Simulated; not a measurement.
# C10H10F2Ti: a spread of methods and bases, part 2 of 2

Gaussian basis; the settings change from run to run. The steps go on from the part before.

### Step 7. BHLYP/cc-pVTZ-DK

Set apart from the defaults: coordinates scaled by 0.92, D3(BJ) with three-body dispersion, high accuracy.

in.yaml

```yaml
crystal:
  periodic: [false, false, false]
  atoms:
    - {symbol: F, position_ang: [0.619845, -0.484169, -1.940657]}
    - {symbol: Ti, position_ang: [0.258867, -0.411029, -0.307840]}
    - {symbol: F, position_ang: [0.878421, -1.894011, 0.159617]}
    - {symbol: C, position_ang: [-1.728178, -0.599403, -1.283417]}
    - {symbol: C, position_ang: [-1.745309, 0.442113, -0.515050]}
    - {symbol: C, position_ang: [-1.633323, 0.028145, 0.717017]}
    - {symbol: C, position_ang: [-1.512592, -1.255763, 0.695152]}
    - {symbol: C, position_ang: [-1.564606, -1.643714, -0.544896]}
    - {symbol: C, position_ang: [0.610805, 1.605696, 0.486595]}
    - {symbol: C, position_ang: [1.386236, 1.469643, -0.534827]}
    - {symbol: C, position_ang: [2.255414, 0.542631, -0.259909]}
    - {symbol: C, position_ang: [2.021852, 0.118259, 0.935442]}
    - {symbol: C, position_ang: [0.990938, 0.750556, 1.395890]}
    - {symbol: H, position_ang: [-1.734432, -0.586166, -2.275510]}
    - {symbol: H, position_ang: [-1.841684, 1.384763, -0.812192]}
    - {symbol: H, position_ang: [-1.631576, 0.601044, 1.527371]}
    - {symbol: H, position_ang: [-1.348120, -1.841991, 1.479596]}
    - {symbol: H, position_ang: [-1.429516, -2.572598, -0.867656]}
    - {symbol: H, position_ang: [-0.146739, 2.242091, 0.563818]}
    - {symbol: H, position_ang: [1.299310, 1.943035, -1.403339]}
    - {symbol: H, position_ang: [2.932644, 0.178799, -0.887754]}
    - {symbol: H, position_ang: [2.486092, -0.634874, 1.384593]}
    - {symbol: H, position_ang: [0.575659, 0.616950, 2.287955]}
basis:
  gaussian: {orbitals: cc-pVTZ-DK}
hamiltonian: {xc: {name: BHLYP}, dispersion: d3bjatm}
accuracy: high
output: {forces: true}
```

Run with:

```console
> dft run in.yaml --threads 11 --pin off --events-out ev --progress --plain --max-ram 174080MiB --backend cuda --devices 0, --max-vram 75GiB
```

The program printed:

```text
Functional definition: BHLYP
  name "BHLYP"
  cite "Becke, J. Chem. Phys. 98, 1372 (1993) doi:10.1063/1.464304"
  cite "Becke, Phys. Rev. A 38, 3098 (1988) doi:10.1103/PhysRevA.38.3098"
  cite "Lee, Yang & Parr, Phys. Rev. B 37, 785 (1988) doi:10.1103/PhysRevB.37.785"
  parameter a = 0.5
  exchange = (1 - a)*b88_x + a*exact_x
  correlation = lyp_c
10206 factors; integrals over basis functions are off by at most 3.3e-8 eV
mean field evaluation 1: about -39181.0919 eV, gradient 1.1e2 eV
mean field evaluation 2: about -39158.5811 eV, gradient 1.7e2 eV
mean field evaluation 4: about -39202.8979 eV, gradient 1.5e1 eV
mean field evaluation 8: about -39203.6160 eV, gradient 1.3e0 eV
mean field evaluation 16: about -39203.6190 eV, gradient 3.5e-4 eV
mean field -39203.61900662 eV, -1440.7064253257 hartree, gradient 1.0e-8 eV, S^2 0.000000; 0 other end points of the search recorded, 0 dependent functions left out
the calculation of the forces begins
reference -39203.61904668 eV, -1440.7064267981 hartree; 55, 55 occupied and 513, 513 virtual orbitals, 10206 factors
Total energy: -39204.93098955 eV, -1440.7546398094 hartree
Relativity: scalar
Atom 0 at     0.619845    -0.484169    -1.940657 Å, force     1.273121    -0.390740    -5.411507 eV/Å
Atom 1 at     0.258867    -0.411029    -0.307840 Å, force    -1.469017     2.331672     1.745054 eV/Å
Atom 2 at     0.878421    -1.894011     0.159617 Å, force     2.100718    -4.970521     1.399936 eV/Å
Atom 3 at    -1.728178    -0.599403    -1.283417 Å, force    -1.729449    -0.023218    -4.557311 eV/Å
Atom 4 at    -1.745309     0.442113    -0.515050 Å, force    -1.431671     4.306470    -1.205931 eV/Å
Atom 5 at    -1.633323     0.028145     0.717017 Å, force    -1.162900     2.652244     3.740170 eV/Å
Atom 6 at    -1.512592    -1.255763     0.695152 Å, force    -0.643686    -2.891820     3.766766 eV/Å
Atom 7 at    -1.564606    -1.643714    -0.544896 Å, force    -0.802060    -4.556277    -1.364469 eV/Å
Atom 8 at     0.610805     1.605696     0.486595 Å, force    -2.810450     3.688511     0.928616 eV/Å
Atom 9 at     1.386236     1.469643    -0.534827 Å, force     0.491175     3.207192    -3.535459 eV/Å
Atom 10 at     2.255414     0.542631    -0.259909 Å, force     4.087387    -0.681431    -2.466370 eV/Å
Atom 11 at     2.021852     0.118259     0.935442 Å, force     3.200251    -2.367149     2.811996 eV/Å
Atom 12 at     0.990938     0.750556     1.395890 Å, force    -1.386333     0.146673     4.487970 eV/Å
Atom 13 at    -1.734432    -0.586166    -2.275510 Å, force    -0.082745     0.043971    -3.627800 eV/Å
Atom 14 at    -1.841684     1.384763    -0.812192 Å, force    -0.353862     3.447226    -1.088977 eV/Å
Atom 15 at    -1.631576     0.601044     1.527371 Å, force    -0.024458     2.073160     2.944109 eV/Å
Atom 16 at    -1.348120    -1.841991     1.479596 Å, force     0.580100    -2.150436     2.885766 eV/Å
Atom 17 at    -1.429516    -2.572598    -0.867656 Å, force     0.478483    -3.421351    -1.191898 eV/Å
Atom 18 at    -0.146739     2.242091     0.563818 Å, force    -2.732857     2.333255     0.289727 eV/Å
Atom 19 at     1.299310     1.943035    -1.403339 Å, force    -0.310112     1.760326    -3.177637 eV/Å
Atom 20 at     2.932644     0.178799    -0.887754 Å, force     2.508953    -1.333028    -2.302896 eV/Å
Atom 21 at     2.486092    -0.634874     1.384593 Å, force     1.737159    -2.716427     1.666323 eV/Å
Atom 22 at     0.575659     0.616950     2.287955 Å, force    -1.517746    -0.488304     3.263823 eV/Å
Dipole moment:    -0.252212     0.400247     0.299781 e Å
```

Wall time 18 s (1 × H100 with 11 threads of AMD EPYC 7R13, shared host); peak host memory 3.3 GiB.

Largest force 5.575 eV/Å, dipole 2.69 D.

### Step 8. B3LYP/aug-cc-pVDZ

Set apart from the defaults: D3(BJ) with three-body dispersion.

in.yaml

```yaml
crystal:
  periodic: [false, false, false]
  atoms:
    - {symbol: F, position_ang: [0.673745, -0.526271, -2.109410]}
    - {symbol: Ti, position_ang: [0.281378, -0.446770, -0.334609]}
    - {symbol: F, position_ang: [0.954805, -2.058707, 0.173497]}
    - {symbol: C, position_ang: [-1.878454, -0.651525, -1.395018]}
    - {symbol: C, position_ang: [-1.897075, 0.480558, -0.559836]}
    - {symbol: C, position_ang: [-1.775352, 0.030592, 0.779366]}
    - {symbol: C, position_ang: [-1.644122, -1.364960, 0.755600]}
    - {symbol: C, position_ang: [-1.700659, -1.786645, -0.592279]}
    - {symbol: C, position_ang: [0.663919, 1.745322, 0.528907]}
    - {symbol: C, position_ang: [1.506778, 1.597438, -0.581333]}
    - {symbol: C, position_ang: [2.451537, 0.589816, -0.282510]}
    - {symbol: C, position_ang: [2.197665, 0.128543, 1.016784]}
    - {symbol: C, position_ang: [1.077106, 0.815822, 1.517272]}
    - {symbol: H, position_ang: [-1.885252, -0.637136, -2.473380]}
    - {symbol: H, position_ang: [-2.001830, 1.505177, -0.882817]}
    - {symbol: H, position_ang: [-1.773452, 0.653309, 1.660186]}
    - {symbol: H, position_ang: [-1.465348, -2.002164, 1.608257]}
    - {symbol: H, position_ang: [-1.553822, -2.796302, -0.943105]}
    - {symbol: H, position_ang: [-0.159499, 2.437056, 0.612846]}
    - {symbol: H, position_ang: [1.412293, 2.111994, -1.525368]}
    - {symbol: H, position_ang: [3.187657, 0.194346, -0.964950]}
    - {symbol: H, position_ang: [2.702274, -0.690080, 1.504992]}
    - {symbol: H, position_ang: [0.625716, 0.670598, 2.486908]}
basis:
  gaussian: {orbitals: aug-cc-pVDZ}
hamiltonian: {xc: {name: B3LYP}, dispersion: d3bjatm}
output: {forces: true}
```

Launched as before.

The program printed:

```text
Functional definition: B3LYP
  name "B3LYP"
  cite "Stephens, Devlin, Chabalowski & Frisch, J. Phys. Chem. 98, 11623 (1994) doi:10.1021/j100096a001"
  cite "Becke, Phys. Rev. A 38, 3098 (1988) doi:10.1103/PhysRevA.38.3098"
  cite "Lee, Yang & Parr, Phys. Rev. B 37, 785 (1988) doi:10.1103/PhysRevB.37.785"
  cite "Vosko, Wilk & Nusair, Can. J. Phys. 58, 1200 (1980) doi:10.1139/p80-159"
  parameter a0 = 0.2
  parameter ax = 0.72
  parameter ac = 0.81
  exchange = (1 - a0 - ax)*slater_x + ax*b88_x + a0*exact_x
  correlation = (1 - ac)*vwn_rpa_c + ac*lyp_c
4247 factors; integrals over basis functions are off by at most 4.6e-4 eV
mean field evaluation 1: about -39058.9591 eV, gradient 1.1e2 eV
mean field evaluation 2: about -38695.8337 eV, gradient 4.9e2 eV
mean field evaluation 4: about -39069.0564 eV, gradient 1.1e2 eV
mean field evaluation 8: about -39088.9915 eV, gradient 6.1e-1 eV
mean field evaluation 16: about -39088.9911 eV, gradient 1.5e-3 eV
mean field -39088.99114983 eV, -1436.4939292865 hartree, gradient 3.9e-5 eV, S^2 0.000000; 0 other end points of the search recorded, 0 dependent functions left out
the calculation of the forces begins
reference -39088.99164275 eV, -1436.4939474010 hartree; 55, 55 occupied and 370, 370 virtual orbitals, 4247 factors
Total energy: -39090.45143054 eV, -1436.5475936128 hartree
Atom 0 at     0.673745    -0.526271    -2.109410 Å, force     0.100251    -0.025665    -0.479676 eV/Å
Atom 1 at     0.281378    -0.446770    -0.334609 Å, force    -0.138577     0.223233     0.166318 eV/Å
Atom 2 at     0.954805    -2.058707     0.173497 Å, force     0.186312    -0.433812     0.137469 eV/Å
Atom 3 at    -1.878454    -0.651525    -1.395018 Å, force    -0.153916     0.003845    -0.367371 eV/Å
Atom 4 at    -1.897075     0.480558    -0.559836 Å, force    -0.103941     0.333200    -0.098405 eV/Å
Atom 5 at    -1.775352     0.030592     0.779366 Å, force    -0.099587     0.207404     0.301863 eV/Å
Atom 6 at    -1.644122    -1.364960     0.755600 Å, force    -0.054046    -0.230131     0.297765 eV/Å
Atom 7 at    -1.700659    -1.786645    -0.592279 Å, force    -0.073773    -0.364366    -0.102449 eV/Å
Atom 8 at     0.663919     1.745322     0.528907 Å, force    -0.217870     0.300806     0.071675 eV/Å
Atom 9 at     1.506778     1.597438    -0.581333 Å, force     0.042505     0.256023    -0.281563 eV/Å
Atom 10 at     2.451537     0.589816    -0.282510 Å, force     0.330102    -0.042597    -0.194317 eV/Å
Atom 11 at     2.197665     0.128543     1.016784 Å, force     0.263026    -0.180503     0.237613 eV/Å
Atom 12 at     1.077106     0.815822     1.517272 Å, force    -0.109189     0.001616     0.349048 eV/Å
Atom 13 at    -1.885252    -0.637136    -2.473380 Å, force    -0.001871     0.001336    -0.200218 eV/Å
Atom 14 at    -2.001830     1.505177    -0.882817 Å, force    -0.010683     0.187612    -0.057043 eV/Å
Atom 15 at    -1.773452     0.653309     1.660186 Å, force     0.004480     0.110471     0.155074 eV/Å
Atom 16 at    -1.465348    -2.002164     1.608257 Å, force     0.034486    -0.116398     0.157081 eV/Å
Atom 17 at    -1.553822    -2.796302    -0.943105 Å, force     0.030513    -0.187001    -0.066844 eV/Å
Atom 18 at    -0.159499     2.437056     0.612846 Å, force    -0.150183     0.120181     0.014228 eV/Å
Atom 19 at     1.412293     2.111994    -1.525368 Å, force    -0.020210     0.095355    -0.174073 eV/Å
Atom 20 at     3.187657     0.194346    -0.964950 Å, force     0.136396    -0.078582    -0.127191 eV/Å
Atom 21 at     2.702274    -0.690080     1.504992 Å, force     0.096042    -0.152143     0.088483 eV/Å
Atom 22 at     0.625716     0.670598     2.486908 Å, force    -0.090269    -0.029885     0.172535 eV/Å
Dipole moment:    -0.306367     0.486358     0.364305 e Å
```

Wall time 6 s (1 × H100 with 11 threads of AMD EPYC 7R13, shared host).

Largest force 0.492 eV/Å, dipole 3.27 D.

### Step 9. PBE/def2-TZVP

Set apart from the defaults: unrestricted orbitals, coordinates scaled by 0.92, D3(BJ) with three-body dispersion.

in.yaml

```yaml
crystal:
  periodic: [false, false, false]
  atoms:
    - {symbol: F, position_ang: [0.619845, -0.484169, -1.940657]}
    - {symbol: Ti, position_ang: [0.258867, -0.411029, -0.307840]}
    - {symbol: F, position_ang: [0.878421, -1.894011, 0.159617]}
    - {symbol: C, position_ang: [-1.728178, -0.599403, -1.283417]}
    - {symbol: C, position_ang: [-1.745309, 0.442113, -0.515050]}
    - {symbol: C, position_ang: [-1.633323, 0.028145, 0.717017]}
    - {symbol: C, position_ang: [-1.512592, -1.255763, 0.695152]}
    - {symbol: C, position_ang: [-1.564606, -1.643714, -0.544896]}
    - {symbol: C, position_ang: [0.610805, 1.605696, 0.486595]}
    - {symbol: C, position_ang: [1.386236, 1.469643, -0.534827]}
    - {symbol: C, position_ang: [2.255414, 0.542631, -0.259909]}
    - {symbol: C, position_ang: [2.021852, 0.118259, 0.935442]}
    - {symbol: C, position_ang: [0.990938, 0.750556, 1.395890]}
    - {symbol: H, position_ang: [-1.734432, -0.586166, -2.275510]}
    - {symbol: H, position_ang: [-1.841684, 1.384763, -0.812192]}
    - {symbol: H, position_ang: [-1.631576, 0.601044, 1.527371]}
    - {symbol: H, position_ang: [-1.348120, -1.841991, 1.479596]}
    - {symbol: H, position_ang: [-1.429516, -2.572598, -0.867656]}
    - {symbol: H, position_ang: [-0.146739, 2.242091, 0.563818]}
    - {symbol: H, position_ang: [1.299310, 1.943035, -1.403339]}
    - {symbol: H, position_ang: [2.932644, 0.178799, -0.887754]}
    - {symbol: H, position_ang: [2.486092, -0.634874, 1.384593]}
    - {symbol: H, position_ang: [0.575659, 0.616950, 2.287955]}
basis:
  gaussian: {orbitals: def2-TZVP}
magnetization: {spin_polarized: true, initial_magnetization: 0}
hamiltonian: {xc: {name: PBE}, dispersion: d3bjatm}
output: {forces: true}
```

Same command.

The program printed:

```text
Functional definition: PBE
  name "PBE"
  cite "Perdew, Burke & Ernzerhof, Phys. Rev. Lett. 77, 3865 (1996) doi:10.1103/PhysRevLett.77.3865"
  parent pbe
  parameter kappa = 0.804
  parameter beta = 0.06672455060314922
  exchange = pbe_x(kappa = kappa, mu = beta*pi^2/3)
  correlation = pbe_c(beta = beta)
2965 factors; their error is unknown
mean field evaluation 1: about -39016.4393 eV, gradient 1.0e2 eV
mean field evaluation 2: about -38835.9671 eV, gradient 2.4e2 eV
mean field evaluation 4: about -39036.8218 eV, gradient 9.0e1 eV
mean field evaluation 8: about -39060.5291 eV, gradient 7.5e-1 eV
mean field evaluation 16: about -39060.4479 eV, gradient 1.2e-2 eV
mean field -39060.44789796 eV, -1435.4449841274 hartree, gradient 5.4e-5 eV, S^2 0.000000; 0 other end points of the search recorded, 0 dependent functions left out
the calculation of the forces begins
reference -39060.44795651 eV, -1435.4449862791 hartree; 55, 55 occupied and 422, 422 virtual orbitals, 2965 factors
Total energy: -39061.34685333 eV, -1435.4780201281 hartree
Atom 0 at     0.619845    -0.484169    -1.940657 Å, force     1.342166    -0.370347    -5.788858 eV/Å
Atom 1 at     0.258867    -0.411029    -0.307840 Å, force    -1.626420     2.582048     1.932211 eV/Å
Atom 2 at     0.878421    -1.894011     0.159617 Å, force     2.228573    -5.303232     1.543546 eV/Å
Atom 3 at    -1.728178    -0.599403    -1.283417 Å, force    -1.768243     0.030996    -4.762145 eV/Å
Atom 4 at    -1.745309     0.442113    -0.515050 Å, force    -1.463061     4.511258    -1.230482 eV/Å
Atom 5 at    -1.633323     0.028145     0.717017 Å, force    -1.117078     2.879135     3.874933 eV/Å
Atom 6 at    -1.512592    -1.255763     0.695152 Å, force    -0.636322    -3.119792     3.883758 eV/Å
Atom 7 at    -1.564606    -1.643714    -0.544896 Å, force    -0.843402    -4.786705    -1.337786 eV/Å
Atom 8 at     0.610805     1.605696     0.486595 Å, force    -3.047450     3.769541     1.022664 eV/Å
Atom 9 at     1.386236     1.469643    -0.534827 Å, force     0.577592     3.285134    -3.762339 eV/Å
Atom 10 at     2.255414     0.542631    -0.259909 Å, force     4.250976    -0.644831    -2.629684 eV/Å
Atom 11 at     2.021852     0.118259     0.935442 Å, force     3.288315    -2.498936     2.957164 eV/Å
Atom 12 at     0.990938     0.750556     1.395890 Å, force    -1.494490     0.158293     4.667148 eV/Å
Atom 13 at    -1.734432    -0.586166    -2.275510 Å, force    -0.100273     0.053369    -4.282638 eV/Å
Atom 14 at    -1.841684     1.384763    -0.812192 Å, force    -0.413288     4.061760    -1.281976 eV/Å
Atom 15 at    -1.631576     0.601044     1.527371 Å, force    -0.032230     2.455673     3.481727 eV/Å
Atom 16 at    -1.348120    -1.841991     1.479596 Å, force     0.677743    -2.530415     3.395488 eV/Å
Atom 17 at    -1.429516    -2.572598    -0.867656 Å, force     0.552860    -4.025362    -1.401934 eV/Å
Atom 18 at    -0.146739     2.242091     0.563818 Å, force    -3.231644     2.760686     0.346996 eV/Å
Atom 19 at     1.299310     1.943035    -1.403339 Å, force    -0.361388     2.074409    -3.737095 eV/Å
Atom 20 at     2.932644     0.178799    -0.887754 Å, force     2.957147    -1.560928    -2.704538 eV/Å
Atom 21 at     2.486092    -0.634874     1.384593 Å, force     2.050956    -3.204789     1.969873 eV/Å
Atom 22 at     0.575659     0.616950     2.287955 Å, force    -1.791040    -0.576966     3.843965 eV/Å
Dipole moment:    -0.212138     0.336542     0.252067 e Å
```

Wall time 5.5 s (1 × H100 with 11 threads of AMD EPYC 7R13, shared host).

Largest force 5.956 eV/Å, dipole 2.26 D, ⟨S²⟩ 0.000.

### Step 10. SVWN5/6-31G*

in.yaml

```yaml
crystal:
  periodic: [false, false, false]
  atoms:
    - {symbol: F, position_ang: [0.673745, -0.526271, -2.109410]}
    - {symbol: Ti, position_ang: [0.281378, -0.446770, -0.334609]}
    - {symbol: F, position_ang: [0.954805, -2.058707, 0.173497]}
    - {symbol: C, position_ang: [-1.878454, -0.651525, -1.395018]}
    - {symbol: C, position_ang: [-1.897075, 0.480558, -0.559836]}
    - {symbol: C, position_ang: [-1.775352, 0.030592, 0.779366]}
    - {symbol: C, position_ang: [-1.644122, -1.364960, 0.755600]}
    - {symbol: C, position_ang: [-1.700659, -1.786645, -0.592279]}
    - {symbol: C, position_ang: [0.663919, 1.745322, 0.528907]}
    - {symbol: C, position_ang: [1.506778, 1.597438, -0.581333]}
    - {symbol: C, position_ang: [2.451537, 0.589816, -0.282510]}
    - {symbol: C, position_ang: [2.197665, 0.128543, 1.016784]}
    - {symbol: C, position_ang: [1.077106, 0.815822, 1.517272]}
    - {symbol: H, position_ang: [-1.885252, -0.637136, -2.473380]}
    - {symbol: H, position_ang: [-2.001830, 1.505177, -0.882817]}
    - {symbol: H, position_ang: [-1.773452, 0.653309, 1.660186]}
    - {symbol: H, position_ang: [-1.465348, -2.002164, 1.608257]}
    - {symbol: H, position_ang: [-1.553822, -2.796302, -0.943105]}
    - {symbol: H, position_ang: [-0.159499, 2.437056, 0.612846]}
    - {symbol: H, position_ang: [1.412293, 2.111994, -1.525368]}
    - {symbol: H, position_ang: [3.187657, 0.194346, -0.964950]}
    - {symbol: H, position_ang: [2.702274, -0.690080, 1.504992]}
    - {symbol: H, position_ang: [0.625716, 0.670598, 2.486908]}
basis:
  gaussian: {orbitals: "6-31G*"}
hamiltonian: {xc: {name: SVWN5}}
```

Run with:

```console
> dft run in.yaml --threads 11 --pin off --events-out ev --progress --plain --max-ram 174080MiB --backend cpu
```

The program printed:

```text
Functional definition: SVWN5
  name "SVWN5"
  cite "Dirac, Proc. Camb. Phil. Soc. 26, 376 (1930) doi:10.1017/S0305004100016108"
  cite "Slater, Phys. Rev. 81, 385 (1951) doi:10.1103/PhysRev.81.385"
  cite "Vosko, Wilk & Nusair, Can. J. Phys. 58, 1200 (1980) doi:10.1139/p80-159"
  exchange = slater_x
  correlation = vwn5_c
2728 factors; their error is unknown
mean field evaluation 1: about -38874.4791 eV, gradient 1.0e2 eV
mean field evaluation 2: about -38375.0107 eV, gradient 5.0e2 eV
mean field evaluation 4: about -38851.2867 eV, gradient 1.7e2 eV
mean field evaluation 8: about -38899.7971 eV, gradient 7.8e-1 eV
mean field evaluation 16: about -38899.6005 eV, gradient 1.5e-2 eV
mean field -38899.60049487 eV, -1429.5339510904 hartree, gradient 4.6e-5 eV, S^2 0.000000; 0 other end points of the search recorded, 0 dependent functions left out
reference -38899.60058759 eV, -1429.5339544976 hartree; 55, 55 occupied and 181, 181 virtual orbitals, 2728 factors
Total energy: -38899.60058759 eV, -1429.5339544976 hartree
```

Run time: 1.4 s. Hardware: 11 threads of AMD EPYC 7R13, shared host.

### Step 11. All runs side by side

```
              level  charge  multiplicity  geometry  functions  energy (eV)   time
      SVWN5/pcseg-2       0             1   relaxed        556   -38908.485   14 s
B2PLYP/ANO-RCC-VTZP       0             1   relaxed        559   -39205.325   25 s
   wB97/aug-cc-pVDZ       0             1   relaxed        425   -39086.438    6 s
    wB97X-V/pcseg-2       0             1    scaled        556   -39082.938  6.5 s
      SVWN5/pcseg-2      -1             2    scaled        556   -38881.684   19 s
   BHLYP/cc-pVTZ-DK       0             1    scaled        568   -39204.931   18 s
  B3LYP/aug-cc-pVDZ       0             1   relaxed        425   -39090.451    6 s
      PBE/def2-TZVP       0             1    scaled        477   -39061.347  5.5 s
       SVWN5/6-31G*       0             1   relaxed        236   -38899.601  1.4 s
```

### Step 12. Summary of results

What follows sums up all 2 parts.

| quantity | value |
| --- | --- |
| runs | 9 |
| quickest | SVWN5/6-31G*, 1.4 s |
| slowest | B2PLYP/ANO-RCC-VTZP, 25 s |
| spread of total energies, same state and geometry | 305.7 eV |
| dipole, same state and geometry | 3.26 to 3.49 D |

**Reading.** B2PLYP/ANO-RCC-VTZP took 19 times as long as SVWN5/6-31G*. The jobs differ in tasks and options as well as level. Total energies at one charge and spin differ by 306 eV between levels, so only differences within one level mean anything. Some of these runs are scalar-relativistic and others not, which shifts the totals of all-electron atoms past neon by eV; core potentials, where a basis has them, take the core out of the total altogether. At the PBE0-D4/def2-TZVP geometry and in the same state, runs without warnings or point charges leave forces up to 0.80 eV/Å (wB97/aug-cc-pVDZ), against 6.0 eV/Å where the atoms were moved. At that geometry and state the dipole changes by 7 % between the lowest and highest value.
